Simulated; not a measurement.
# C4H8ClHfNO: a spread of methods and bases

Aim: run C4H8ClHfNO under a spread of inputs, and see what each costs and gives.

Computed with an electronic-structure code, Gaussian basis. Level: the settings change from run to run.

1 further run of the same task is left out (it didn't finish).

## 1. The geometry

The geometry comes from an earlier relaxation with PBE0-D4 in a triple-zeta def2 set; it is a stationary point, not always the lowest conformer. Hf takes a core potential in def2 sets; no spin-orbit term is included.

SMILES `C#[C][Hf]([OH])([Cl])[N](C)C`, 16 atoms, charge 0, spin multiplicity 1.

Atoms are counted from 1 here; the program's logs count them from 0.

Bond lengths: C1–C2 1.215 Å, C1–H9 1.067 Å, C2–Hf3 2.196 Å, Hf3–O4 1.906 Å, Hf3–Cl5 2.374 Å, Hf3–N6 2.000 Å, O4–H10 0.952 Å, N6–C7 1.440 Å, N6–C8 1.447 Å, C7–H11 1.091 Å, C7–H12 1.099 Å, C7–H13 1.098 Å, C8–H14 1.098 Å, C8–H15 1.098 Å, C8–H16 1.098 Å. Angles: C2–C1–H9 180.0°, C1–C2–Hf3 178.2°, C2–Hf3–O4 110.7°, C2–Hf3–Cl5 109.5°, C2–Hf3–N6 104.8°, O4–Hf3–Cl5 114.9°, O4–Hf3–N6 107.1°, Cl5–Hf3–N6 109.4°, Hf3–O4–H10 163.6°, Hf3–N6–C7 132.3°, Hf3–N6–C8 114.2°, C7–N6–C8 113.5°, N6–C7–H11 110.5°, N6–C7–H12 111.4°, N6–C7–H13 111.2°, H11–C7–H12 108.1°, H11–C7–H13 108.0°, H12–C7–H13 107.5° and more.

## 2. B97M-V/ANO-RCC-VTZP

Options: charge +1, multiplicity 2, a grid of angular degree 47, high accuracy.

in.yaml

```yaml
crystal:
  periodic: [false, false, false]
  atoms:
    - {symbol: C, position_ang: [0.279418, 2.440320, 2.608011]}
    - {symbol: C, position_ang: [0.205876, 1.990794, 1.481371]}
    - {symbol: Hf, position_ang: [0.029842, 1.227319, -0.570448]}
    - {symbol: O, position_ang: [1.627742, 1.563499, -1.553262]}
    - {symbol: Cl, position_ang: [-1.952226, 2.076635, -1.562544]}
    - {symbol: N, position_ang: [-0.127793, -0.756164, -0.365265]}
    - {symbol: C, position_ang: [0.706474, -1.845373, -0.802539]}
    - {symbol: C, position_ang: [-1.309832, -1.186223, 0.350729]}
    - {symbol: H, position_ang: [0.343828, 2.835415, 3.597074]}
    - {symbol: H, position_ang: [2.309472, 1.974873, -2.075591]}
    - {symbol: H, position_ang: [1.580486, -1.467019, -1.335528]}
    - {symbol: H, position_ang: [0.161956, -2.521518, -1.475978]}
    - {symbol: H, position_ang: [1.059608, -2.442250, 0.049339]}
    - {symbol: H, position_ang: [-1.953559, -1.819593, -0.273661]}
    - {symbol: H, position_ang: [-1.914037, -0.326467, 0.669656]}
    - {symbol: H, position_ang: [-1.047264, -1.744249, 1.258648]}
basis:
  gaussian: {orbitals: ANO-RCC-VTZP, final_grid: {core_spheres: 20, valence_spheres: 16, degree: 47}}
total_charge: 1
magnetization: {spin_polarized: true, initial_magnetization: 1}
hamiltonian: {xc: {name: B97M-V}}
accuracy: high
output: {forces: true}
```

Launch:

```console
dft run in.yaml --threads 2 --pin off --events-out ev --progress --plain --max-ram 22528MiB --backend cuda --devices 0, --max-vram 18GiB
```

Output, cut to the lines that bear on the results:

```text
Functional definition: B97M-V
  name "B97M-V"
  cite "Mardirossian & Head-Gordon, J. Chem. Phys. 142, 074111 (2015) doi:10.1063/1.4907719"
  cite "Becke, J. Chem. Phys. 107, 8554 (1997) doi:10.1063/1.475007"
  cite "Vydrov & Van Voorhis, J. Chem. Phys. 133, 244103 (2010) doi:10.1063/1.3521275"
  # Of w^i u^j: cxij and so on, Table III.
[...]
  gx(w, u) = cx00 + cx01*u + cx02*u^2 + (cx10 + cx11*u)*w
  gss(w, u) = css00 + css02*u^2 + css10*w + (css32*w^3 + css42*w^4)*u^2
  gos(w, u) = cos00 + cos01*u + cos03*u^3 + cos10*w + cos32*w^3*u^2
[...]
      + integral(e_c_pw_mod_opposite_spin*gos(b97_w_opposite, b97_u_opposite)) + vv10(b, c)
8116 factors; integrals over basis functions are off by at most 5.7e-9 eV
[...]
mean field -430655.98713157 eV, -15826.3156179729 hartree, gradient 3.4e-8 eV, S^2 0.760083; 6 other end points of the search recorded, 0 dependent functions left out
[...]
reference -430655.98714728 eV, -15826.3156185501 hartree; 68, 67 occupied and 362, 363 virtual orbitals, 8116 factors
Total energy: -430655.98714728 eV, -15826.3156185501 hartree
Relativity: scalar
Atom 0 at     0.279418     2.440320     2.608011 Å, force     0.064522     0.382425     0.891268 eV/Å
Atom 1 at     0.205876     1.990794     1.481371 Å, force    -0.094100    -0.753282    -1.466083 eV/Å
Atom 2 at     0.029842     1.227319    -0.570448 Å, force     0.575657     3.664488    -0.798809 eV/Å
Atom 3 at     1.627742     1.563499    -1.553262 Å, force    -1.218576    -0.431873     0.811259 eV/Å
Atom 4 at    -1.952226     2.076635    -1.562544 Å, force     0.907130    -0.523082     0.457723 eV/Å
Atom 5 at    -0.127793    -0.756164    -0.365265 Å, force    -0.359639    -2.998291     0.457912 eV/Å
Atom 6 at     0.706474    -1.845373    -0.802539 Å, force     0.623190     0.151754    -0.356383 eV/Å
Atom 7 at    -1.309832    -1.186223     0.350729 Å, force    -0.517785     0.363135     0.279552 eV/Å
Atom 8 at     0.343828     2.835415     3.597074 Å, force    -0.009174    -0.083588    -0.186178 eV/Å
Atom 9 at     2.309472     1.974873    -2.075591 Å, force     0.005230     0.040610    -0.031531 eV/Å
Atom 10 at     1.580486    -1.467019    -1.335528 Å, force    -0.246680    -0.044466     0.145477 eV/Å
Atom 11 at     0.161956    -2.521518    -1.475978 Å, force    -0.046955     0.168963     0.271488 eV/Å
Atom 12 at     1.059608    -2.442250     0.049339 Å, force    -0.265132     0.140469    -0.110923 eV/Å
Atom 13 at    -1.953559    -1.819593    -0.273661 Å, force     0.307801     0.061022     0.069078 eV/Å
Atom 14 at    -1.914037    -0.326467     0.669656 Å, force     0.192624    -0.169594    -0.118046 eV/Å
Atom 15 at    -1.047264    -1.744249     1.258648 Å, force     0.081887     0.031311    -0.315802 eV/Å
Dipole moment:     0.371276    -1.118544     0.473160 e Å
```

Run time: 3.3 min. Hardware: 1 × H100 (card shared with other runs) with 2 threads of AMD EPYC 7R13, shared host; peak host memory 3 GiB.

Largest force 3.794 eV/Å, ⟨S²⟩ 0.760.

## 3. B3LYP/def2-mTZVP

Set apart from the defaults: charge +1, multiplicity 2, coordinates scaled by 1.05, a point charge of 0.50 e beside it.

in.yaml

```yaml
crystal:
  periodic: [false, false, false]
  atoms:
    - {symbol: C, position_ang: [0.293389, 2.562336, 2.738411]}
    - {symbol: C, position_ang: [0.216169, 2.090333, 1.555439]}
    - {symbol: Hf, position_ang: [0.031334, 1.288685, -0.598971]}
    - {symbol: O, position_ang: [1.709129, 1.641674, -1.630925]}
    - {symbol: Cl, position_ang: [-2.049837, 2.180467, -1.640672]}
    - {symbol: N, position_ang: [-0.134182, -0.793972, -0.383528]}
    - {symbol: C, position_ang: [0.741798, -1.937642, -0.842666]}
    - {symbol: C, position_ang: [-1.375324, -1.245534, 0.368266]}
    - {symbol: H, position_ang: [0.361019, 2.977186, 3.776928]}
    - {symbol: H, position_ang: [2.424945, 2.073617, -2.179371]}
    - {symbol: H, position_ang: [1.659511, -1.540370, -1.402305]}
    - {symbol: H, position_ang: [0.170054, -2.647594, -1.549777]}
    - {symbol: H, position_ang: [1.112589, -2.564363, 0.051806]}
    - {symbol: H, position_ang: [-2.051237, -1.910573, -0.287344]}
    - {symbol: H, position_ang: [-2.009739, -0.342790, 0.703139]}
    - {symbol: H, position_ang: [-1.099628, -1.831461, 1.321580]}
basis:
  gaussian: {orbitals: def2-mTZVP, point_charges: [{charge: 0.50, position_ang: [7.378, 0.975, -0.124]}]}
total_charge: 1
magnetization: {spin_polarized: true, initial_magnetization: 1}
hamiltonian: {xc: {name: B3LYP}}
output: {forces: true}
```

Launch:

```console
dft run in.yaml --threads 2 --pin off --events-out ev --progress --plain --max-ram 22528MiB --backend cpu
```

Output, cut to the lines that bear on the results:

```text
Functional definition: B3LYP
  name "B3LYP"
  cite "Stephens, Devlin, Chabalowski & Frisch, J. Phys. Chem. 98, 11623 (1994) doi:10.1021/j100096a001"
  cite "Becke, Phys. Rev. A 38, 3098 (1988) doi:10.1103/PhysRevA.38.3098"
  cite "Lee, Yang & Parr, Phys. Rev. B 37, 785 (1988) doi:10.1103/PhysRevB.37.785"
  cite "Vosko, Wilk & Nusair, Can. J. Phys. 58, 1200 (1980) doi:10.1139/p80-159"
[...]
1947 factors; integrals over basis functions are off by at most 1.0e-3 eV
[...]
mean field -21641.54248937 eV, -795.3120173201 hartree, gradient 2.7e-5 eV, S^2 0.765807; 4 other end points of the search recorded, 0 dependent functions left out
[...]
reference -21641.54284697 eV, -795.3120304615 hartree; 38, 37 occupied and 163, 164 virtual orbitals, 1947 factors
Total energy: -21641.54284697 eV, -795.3120304615 hartree
[...]
Atom 6 at     0.741798    -1.937642    -0.842666 Å, force     0.597212    -0.059588    -0.322612 eV/Å
Atom 7 at    -1.375324    -1.245534     0.368266 Å, force    -0.621140     0.182161     0.348446 eV/Å
Atom 8 at     0.361019     2.977186     3.776928 Å, force    -0.113950    -0.624563    -1.560482 eV/Å
Atom 9 at     2.424945     2.073617    -2.179371 Å, force    -1.360980    -0.589801     0.864296 eV/Å
Atom 10 at     1.659511    -1.540370    -1.402305 Å, force    -1.428974    -0.461668     0.841033 eV/Å
Atom 11 at     0.170054    -2.647594    -1.549777 Å, force     0.614032     1.112258     1.106677 eV/Å
Atom 12 at     1.112589    -2.564363     0.051806 Å, force    -0.732500     0.980042    -1.156535 eV/Å
Atom 13 at    -2.051237    -1.910573    -0.287344 Å, force     1.161213     0.904755     0.817636 eV/Å
Atom 14 at    -2.009739    -0.342790     0.703139 Å, force     1.007457    -1.265510    -0.554532 eV/Å
Atom 15 at    -1.099628    -1.831461     1.321580 Å, force    -0.195006     0.781970    -1.480773 eV/Å
Dipole moment:     0.302555    -1.251902     0.504048 e Å
```

Wall time 33 s (2 threads of AMD EPYC 7R13, shared host); peak memory 0.95 GiB.

Largest force 3.378 eV/Å, ⟨S²⟩ 0.766.

## 4. PBEsol/def2-TZVPP

This run has atoms shaken by 0.15 Å, D3(BJ) dispersion.

in.yaml

```yaml
crystal:
  periodic: [false, false, false]
  atoms:
    - {symbol: C, position_ang: [-0.058866, 2.463437, 2.698906]}
    - {symbol: C, position_ang: [0.468487, 2.033476, 1.551174]}
    - {symbol: Hf, position_ang: [0.194015, 1.207673, -0.421406]}
    - {symbol: O, position_ang: [1.722130, 1.459436, -1.656627]}
    - {symbol: Cl, position_ang: [-2.037197, 2.053937, -1.329731]}
    - {symbol: N, position_ang: [-0.159989, -0.588620, -0.374467]}
    - {symbol: C, position_ang: [0.691964, -1.570396, -0.644853]}
    - {symbol: C, position_ang: [-1.435003, -1.411763, 0.731583]}
    - {symbol: H, position_ang: [0.401032, 2.841121, 3.520520]}
    - {symbol: H, position_ang: [2.578936, 2.129558, -2.342457]}
    - {symbol: H, position_ang: [1.653898, -1.576237, -1.479564]}
    - {symbol: H, position_ang: [0.091745, -2.592425, -1.446307]}
    - {symbol: H, position_ang: [1.119632, -2.213715, -0.148028]}
    - {symbol: H, position_ang: [-1.961604, -1.620525, -0.265388]}
    - {symbol: H, position_ang: [-2.171694, -0.264579, 0.537145]}
    - {symbol: H, position_ang: [-1.076207, -1.883095, 1.237492]}
basis:
  gaussian: {orbitals: def2-TZVPP}
hamiltonian: {xc: {name: PBEsol}, dispersion: d3bj}
```

Launch:

```console
dft run in.yaml --threads 2 --pin off --events-out ev --progress --plain --max-ram 22528MiB --backend cuda --devices 0, --max-vram 18GiB
```

Output:

```text
Functional definition: PBEsol
  name "PBEsol"
  cite "Perdew et al., Phys. Rev. Lett. 100, 136406 (2008) doi:10.1103/PhysRevLett.100.136406"
  cite "Perdew, Burke & Ernzerhof, Phys. Rev. Lett. 77, 3865 (1996) doi:10.1103/PhysRevLett.77.3865"
  parent pbesol
  exchange = pbesol_x
  correlation = pbesol_c
2150 factors; their error is unknown
mean field evaluation 1: about -21544.7553 eV, gradient 1.1e2 eV
mean field evaluation 2: about -21311.8391 eV, gradient 3.1e2 eV
mean field evaluation 4: about -21420.0440 eV, gradient 2.1e2 eV
mean field evaluation 8: about -21573.2285 eV, gradient 5.6e-1 eV
mean field -21573.22886272 eV, -792.8015378451 hartree, gradient 1.9e-5 eV, S^2 0.000000; 0 other end points of the search recorded, 0 dependent functions left out
reference -21573.22891839 eV, -792.8015398912 hartree; 38, 38 occupied and 358, 358 virtual orbitals, 2150 factors
Total energy: -21573.44215209 eV, -792.8093760848 hartree
```

Run time: 2.8 s. Hardware: 1 × H100 (card shared with other runs) with 2 threads of AMD EPYC 7R13, shared host; peak host memory 0.92 GiB.

## 5. PBEsol/def2-SVPD

This run has finite nuclei, D3(BJ) with three-body dispersion, relativity set to scalar.

in.yaml

```yaml
crystal:
  periodic: [false, false, false]
  atoms:
    - {symbol: C, position_ang: [0.279418, 2.440320, 2.608011]}
    - {symbol: C, position_ang: [0.205876, 1.990794, 1.481371]}
    - {symbol: Hf, position_ang: [0.029842, 1.227319, -0.570448]}
    - {symbol: O, position_ang: [1.627742, 1.563499, -1.553262]}
    - {symbol: Cl, position_ang: [-1.952226, 2.076635, -1.562544]}
    - {symbol: N, position_ang: [-0.127793, -0.756164, -0.365265]}
    - {symbol: C, position_ang: [0.706474, -1.845373, -0.802539]}
    - {symbol: C, position_ang: [-1.309832, -1.186223, 0.350729]}
    - {symbol: H, position_ang: [0.343828, 2.835415, 3.597074]}
    - {symbol: H, position_ang: [2.309472, 1.974873, -2.075591]}
    - {symbol: H, position_ang: [1.580486, -1.467019, -1.335528]}
    - {symbol: H, position_ang: [0.161956, -2.521518, -1.475978]}
    - {symbol: H, position_ang: [1.059608, -2.442250, 0.049339]}
    - {symbol: H, position_ang: [-1.953559, -1.819593, -0.273661]}
    - {symbol: H, position_ang: [-1.914037, -0.326467, 0.669656]}
    - {symbol: H, position_ang: [-1.047264, -1.744249, 1.258648]}
basis:
  gaussian: {orbitals: def2-SVPD, nuclear_model: gaussian}
hamiltonian: {xc: {name: PBEsol}, dispersion: d3bjatm, pseudopotentials: {relativity: scalar}}
output: {forces: true}
```

Launch:

```console
dft run in.yaml --threads 2 --pin off --events-out ev --progress --plain --max-ram 22528MiB --backend cpu
```

Output, cut to the lines that bear on the results:

```text
Functional definition: PBEsol
  name "PBEsol"
  cite "Perdew et al., Phys. Rev. Lett. 100, 136406 (2008) doi:10.1103/PhysRevLett.100.136406"
  cite "Perdew, Burke & Ernzerhof, Phys. Rev. Lett. 77, 3865 (1996) doi:10.1103/PhysRevLett.77.3865"
  parent pbesol
[...]
2144 factors; their error is unknown
[...]
mean field -21610.20416943 eV, -794.1603553042 hartree, gradient 2.9e-5 eV, S^2 0.000000; 0 other end points of the search recorded, 0 dependent functions left out
[...]
reference -21610.20424242 eV, -794.1603579865 hartree; 38, 38 occupied and 211, 211 virtual orbitals, 2144 factors
Total energy: -21610.40444256 eV, -794.1677152060 hartree
Relativity: scalar
Atom 0 at     0.279418     2.440320     2.608011 Å, force     0.097667     0.567412     1.414018 eV/Å
Atom 1 at     0.205876     1.990794     1.481371 Å, force    -0.134070    -0.908409    -2.121679 eV/Å
[...]
Atom 6 at     0.706474    -1.845373    -0.802539 Å, force    -0.214544     0.401874     0.098105 eV/Å
Atom 7 at    -1.309832    -1.186223     0.350729 Å, force     0.368112     0.235685    -0.239408 eV/Å
Atom 8 at     0.343828     2.835415     3.597074 Å, force     0.041245     0.268173     0.657540 eV/Å
Atom 9 at     2.309472     1.974873    -2.075591 Å, force     0.566695     0.315794    -0.424097 eV/Å
Atom 10 at     1.580486    -1.467019    -1.335528 Å, force     0.463587     0.189887    -0.281203 eV/Å
Atom 11 at     0.161956    -2.521518    -1.475978 Å, force    -0.289822    -0.351644    -0.340683 eV/Å
Atom 12 at     1.059608    -2.442250     0.049339 Å, force     0.172449    -0.308944     0.444185 eV/Å
Atom 13 at    -1.953559    -1.819593    -0.273661 Å, force    -0.336183    -0.331744    -0.333951 eV/Å
Atom 14 at    -1.914037    -0.326467     0.669656 Å, force    -0.306285     0.447151     0.164059 eV/Å
Atom 15 at    -1.047264    -1.744249     1.258648 Å, force     0.143408    -0.287549     0.475903 eV/Å
Dipole moment:     0.441028    -0.393399    -0.026205 e Å
```

Wall time 9.5 s (2 threads of AMD EPYC 7R13, shared host).

Largest force 2.312 eV/Å, dipole 2.84 D.

## 6. PBE0/def2-TZVP

Options: D4 dispersion.

Changes to in.yaml since step 5:

```diff
@@ -20,4 +20,4 @@
 basis:
-  gaussian: {orbitals: def2-SVPD, nuclear_model: gaussian}
-hamiltonian: {xc: {name: PBEsol}, dispersion: d3bjatm, pseudopotentials: {relativity: scalar}}
+  gaussian: {orbitals: def2-TZVP}
+hamiltonian: {xc: {name: PBE0}, dispersion: d4}
 output: {forces: true}
```

Launch:

```console
dft run in.yaml --threads 2 --pin off --events-out ev --progress --plain --max-ram 22528MiB --backend cuda --devices 0, --max-vram 18GiB
```

Output, cut to the lines that bear on the results:

```text
Functional definition: PBE0
  name "PBE0"
  cite "Adamo & Barone, J. Chem. Phys. 110, 6158 (1999) doi:10.1063/1.478522"
  cite "Perdew, Burke & Ernzerhof, Phys. Rev. Lett. 77, 3865 (1996) doi:10.1103/PhysRevLett.77.3865"
  parent pbe
[...]
2039 factors; their error is unknown
[...]
mean field -21638.14895303 eV, -795.1873071598 hartree, gradient 5.4e-5 eV, S^2 0.000000; 0 other end points of the search recorded, 0 dependent functions left out
[...]
reference -21638.14899509 eV, -795.1873087054 hartree; 38, 38 occupied and 273, 273 virtual orbitals, 2039 factors
Total energy: -21638.50177741 eV, -795.2002732164 hartree
Atom 0 at     0.279418     2.440320     2.608011 Å, force    -0.000574    -0.001720    -0.000442 eV/Å
Atom 1 at     0.205876     1.990794     1.481371 Å, force     0.000357     0.001424     0.001036 eV/Å
[...]
Atom 6 at     0.706474    -1.845373    -0.802539 Å, force     0.000446    -0.001038     0.000588 eV/Å
Atom 7 at    -1.309832    -1.186223     0.350729 Å, force    -0.001555     0.000523     0.002277 eV/Å
Atom 8 at     0.343828     2.835415     3.597074 Å, force     0.000209     0.000351    -0.000728 eV/Å
Atom 9 at     2.309472     1.974873    -2.075591 Å, force    -0.001014    -0.003247     0.001355 eV/Å
Atom 10 at     1.580486    -1.467019    -1.335528 Å, force     0.001051     0.000207    -0.000526 eV/Å
Atom 11 at     0.161956    -2.521518    -1.475978 Å, force    -0.000133     0.000160    -0.000208 eV/Å
Atom 12 at     1.059608    -2.442250     0.049339 Å, force    -0.000756     0.000902    -0.000232 eV/Å
Atom 13 at    -1.953559    -1.819593    -0.273661 Å, force     0.000094    -0.000061    -0.000385 eV/Å
Atom 14 at    -1.914037    -0.326467     0.669656 Å, force    -0.000272    -0.000106     0.000035 eV/Å
Atom 15 at    -1.047264    -1.744249     1.258648 Å, force     0.000318     0.000515    -0.000827 eV/Å
Dipole moment:     0.439389    -0.338339    -0.049828 e Å
```

Wall time 3.1 s (1 × H100 (card shared with other runs) with 2 threads of AMD EPYC 7R13, shared host); peak host memory 0.94 GiB.

Largest force 0.004 eV/Å, dipole 2.67 D.

## 7. B3LYP5/def2-mTZVPP

Options: charge +1, multiplicity 2, atoms shaken by 0.08 Å.

in.yaml

```yaml
crystal:
  periodic: [false, false, false]
  atoms:
    - {symbol: C, position_ang: [0.371074, 2.492794, 2.663057]}
    - {symbol: C, position_ang: [0.130161, 1.858421, 1.509408]}
    - {symbol: Hf, position_ang: [-0.050618, 1.169118, -0.652860]}
    - {symbol: O, position_ang: [1.741138, 1.483057, -1.709472]}
    - {symbol: Cl, position_ang: [-2.003690, 1.957169, -1.636281]}
    - {symbol: N, position_ang: [-0.161804, -0.655215, -0.461425]}
    - {symbol: C, position_ang: [0.695497, -1.848559, -0.759114]}
    - {symbol: C, position_ang: [-1.345982, -1.157989, 0.283697]}
    - {symbol: H, position_ang: [0.380154, 2.911706, 3.662563]}
    - {symbol: H, position_ang: [2.381532, 1.938485, -2.022456]}
    - {symbol: H, position_ang: [1.778278, -1.322350, -1.406109]}
    - {symbol: H, position_ang: [0.113784, -2.504692, -1.586910]}
    - {symbol: H, position_ang: [1.111585, -2.406469, 0.071090]}
    - {symbol: H, position_ang: [-1.906868, -1.978593, -0.213121]}
    - {symbol: H, position_ang: [-1.895645, -0.247508, 0.802392]}
    - {symbol: H, position_ang: [-1.107911, -1.816519, 1.334478]}
basis:
  gaussian: {orbitals: def2-mTZVPP}
total_charge: 1
magnetization: {spin_polarized: true, initial_magnetization: 1}
hamiltonian: {xc: {name: B3LYP5}}
```

Launch:

```console
dft run in.yaml --threads 2 --pin off --events-out ev --progress --plain --max-ram 22528MiB --backend cpu
```

Output, cut to the lines that bear on the results:

```text
Functional definition: B3LYP5
  name "B3LYP5"
  cite "Stephens, Devlin, Chabalowski & Frisch, J. Phys. Chem. 98, 11623 (1994) doi:10.1021/j100096a001"
  cite "Becke, Phys. Rev. A 38, 3098 (1988) doi:10.1103/PhysRevA.38.3098"
  cite "Lee, Yang & Parr, Phys. Rev. B 37, 785 (1988) doi:10.1103/PhysRevB.37.785"
  cite "Vosko, Wilk & Nusair, Can. J. Phys. 58, 1200 (1980) doi:10.1139/p80-159"
[...]
2133 factors; their error is unknown
[...]
mean field -21632.11081207 eV, -794.9654095723 hartree, gradient 3.9e-6 eV, S^2 0.767678; 4 other end points of the search recorded, 0 dependent functions left out
reference -21632.11114270 eV, -794.9654217226 hartree; 38, 37 occupied and 189, 190 virtual orbitals, 2133 factors
Total energy: -21632.11114270 eV, -794.9654217226 hartree
```

It took 40 s on 2 threads of AMD EPYC 7R13, shared host; peak memory 1.3 GiB.

⟨S²⟩ 0.768.

## 8. r2SCAN/def2-mTZVP

This run has charge +1, multiplicity 2, atoms shaken by 0.15 Å, a grid of angular degree 47.

in.yaml

```yaml
crystal:
  periodic: [false, false, false]
  atoms:
    - {symbol: C, position_ang: [0.430923, 2.463054, 2.733060]}
    - {symbol: C, position_ang: [0.123903, 1.999852, 1.392361]}
    - {symbol: Hf, position_ang: [-0.106321, 1.233430, -0.439681]}
    - {symbol: O, position_ang: [1.563558, 1.551502, -1.527860]}
    - {symbol: Cl, position_ang: [-2.075329, 2.039608, -1.560577]}
    - {symbol: N, position_ang: [-0.035324, -0.795616, -0.437073]}
    - {symbol: C, position_ang: [0.690160, -1.917212, -1.083131]}
    - {symbol: C, position_ang: [-1.237875, -1.337554, 0.218251]}
    - {symbol: H, position_ang: [0.163320, 2.954786, 3.595307]}
    - {symbol: H, position_ang: [2.142375, 1.863514, -2.192722]}
    - {symbol: H, position_ang: [1.836800, -1.463338, -1.348178]}
    - {symbol: H, position_ang: [0.082180, -2.693325, -1.648792]}
    - {symbol: H, position_ang: [0.784994, -2.207899, 0.286372]}
    - {symbol: H, position_ang: [-2.018210, -1.586417, 0.100542]}
    - {symbol: H, position_ang: [-2.031665, -0.363105, 0.621557]}
    - {symbol: H, position_ang: [-0.890718, -1.562870, 1.404922]}
basis:
  gaussian: {orbitals: def2-mTZVP, final_grid: {core_spheres: 20, valence_spheres: 16, degree: 47}}
total_charge: 1
magnetization: {spin_polarized: true, initial_magnetization: 1}
hamiltonian: {xc: {name: r2SCAN}}
```

Launched as before.

Output, cut to the lines that bear on the results:

```text
Functional definition: r2SCAN
  name "r2SCAN"
  cite "Furness, Kaplan, Ning, Perdew & Sun, J. Phys. Chem. Lett. 11, 8208 (2020) doi:10.1021/acs.jpclett.0c02405"
  cite "Furness, Kaplan, Ning, Perdew & Sun, J. Phys. Chem. Lett. 11, 9248 (2020) doi:10.1021/acs.jpclett.0c03077"
  parent r2scan
[...]
1935 factors; their error is unknown
[...]
mean field -21629.00355903 eV, -794.8512201292 hartree, gradient 1.6e-5 eV, S^2 0.813767; 10 other end points of the search recorded, 0 dependent functions left out
reference -21629.00357782 eV, -794.8512208198 hartree; 38, 37 occupied and 163, 164 virtual orbitals, 1935 factors
Total energy: -21629.00357782 eV, -794.8512208198 hartree
```

Run time: 86 s. Hardware: 2 threads of AMD EPYC 7R13, shared host; peak memory 0.98 GiB.

⟨S²⟩ 0.814.

(Part 1 of 2 ends here.)
